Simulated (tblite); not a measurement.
# How the settings of tblite move a run on HBr

Simulated with tblite 0.8.0. This is a test of settings. The cell began as a measured structure and was relaxed with r2SCAN+rVV10 in plane waves (unnamed code). All runs are without spin polarisation.

Space group I4/mmm (No. 139), tetragonal; a = 5.083 Å, c = 3.338 Å in the conventional setting, 21.56 Å³ an atom. H has 2 Br at 1.67 Å; Br has 2 H at 1.67 Å.

The base run uses GFN1-xTB on a cluster of 48 atoms.

```python
import json
from ase import Atoms
from ase.build import make_supercell
from ase.units import Bohr, GPa, Hartree
from tblite.interface import Calculator

atoms = Atoms(['H', 'Br'],
              cell=[[0.0, 3.59411184, 3.59406188], [1.6688408, 0.0, 3.59406188], [1.6688408, 3.59411184, 0.0]],
              scaled_positions=[[0.0, 0.0, 0.0], [0.5, 0.5, 0.5]],
              pbc=True)
cluster = make_supercell(atoms, [[0, 2, -2], [2, 0, 0], [3, -3, -3]])
calc = Calculator('GFN1-xTB', cluster.numbers, cluster.positions / Bohr, lattice=cluster.cell[:] / Bohr, periodic=cluster.pbc)
calc.set('temperature', 0.02 / Hartree)
calc.set('max-iter', 150)
res = calc.singlepoint()
levels = res.get('orbital-energies') * Hartree
nv = round(res.get('orbital-occupations').sum() / 2)
cells = len(cluster) // len(atoms)
out = {'energy_per_cell': res.get('energy') * Hartree / cells, 'homo': levels[nv - 1], 'lumo': levels[nv],
       'stress': (-res.get('virial') * Hartree / cluster.get_volume() / GPa).tolist(), 'charges': res.get('charges')[:len(atoms)].tolist(), 'electrons': 2 * nv / cells}
json.dump(out, open('results.json', 'w'))
for key, value in out.items():
    print(key, value)
```

Command: `python run.py`. It took 1.2 s on 1 thread of Arm Neoverse V1, with other jobs on the host, peak memory 0.1 GiB.

It converged with a gap of 0.31 eV and a pressure of -1.09 GPa (positive in compression). xTB was fitted to molecules, so gaps, charges and pressures of solids can be far off.

Each further run moved one setting: mixer-damping (damping of the charge mixer); temperature (electronic temperature in eV); max-iter (limit on cycles); cluster (size of the cluster in conventional cells). Changes are from the base run, which isn't itself converged in every setting; energies of another Hamiltonian, functional, basis or charge aren't compared, and those at a high electronic temperature are mostly its entropy term.

| setting | how it ended | gap change (eV) | energy change (meV/atom) | pressure change (GPa) | time (s) |
| --- | --- | --- | --- | --- | --- |
| mixer-damping = 0.1 | converged | 0.00 | 0.0 | 0.00 | 1.3 |
| temperature = 0.001 | converged | 0.00 | 0.0 | 0.00 | 1.2 |
| max-iter = 5 (poor on purpose) | not converged | – | – | – | 1.2 |
| cluster = 1x1x1 (poor on purpose) | converged | -0.30 | 2838.5 | 14.32 | 0.69 |
| cluster = 3x3x4 | converged | 0.19 | -160.5 | -0.66 | 4.4 |

mixer-damping = 0.1 changes nothing that matters here. temperature = 0.001 changes nothing that matters here. With max-iter = 5 the cycle ended unconverged.

The end of the log, shortened, for max-iter = 5:

```
------------------------------------------------------------
  cycle        total energy    energy error   density error
------------------------------------------------------------
      1     -104.9272506693  -1.0486745E+02   2.9145701E-01
      2     -105.2764532222  -3.4920255E-01   1.1015589E-01
      3     -105.3029977520  -2.6544530E-02   2.6334358E-02
      4     -105.3037636951  -7.6594311E-04   7.4484200E-03
      5     -105.3043350109  -5.7131578E-04   2.0204640E-04
------------------------------------------------------------
 total:                                   0.511 sec
tblite.exceptions.TBLiteRuntimeError: SCF not converged in 5 cycles
```

Spin-orbit coupling is left out.
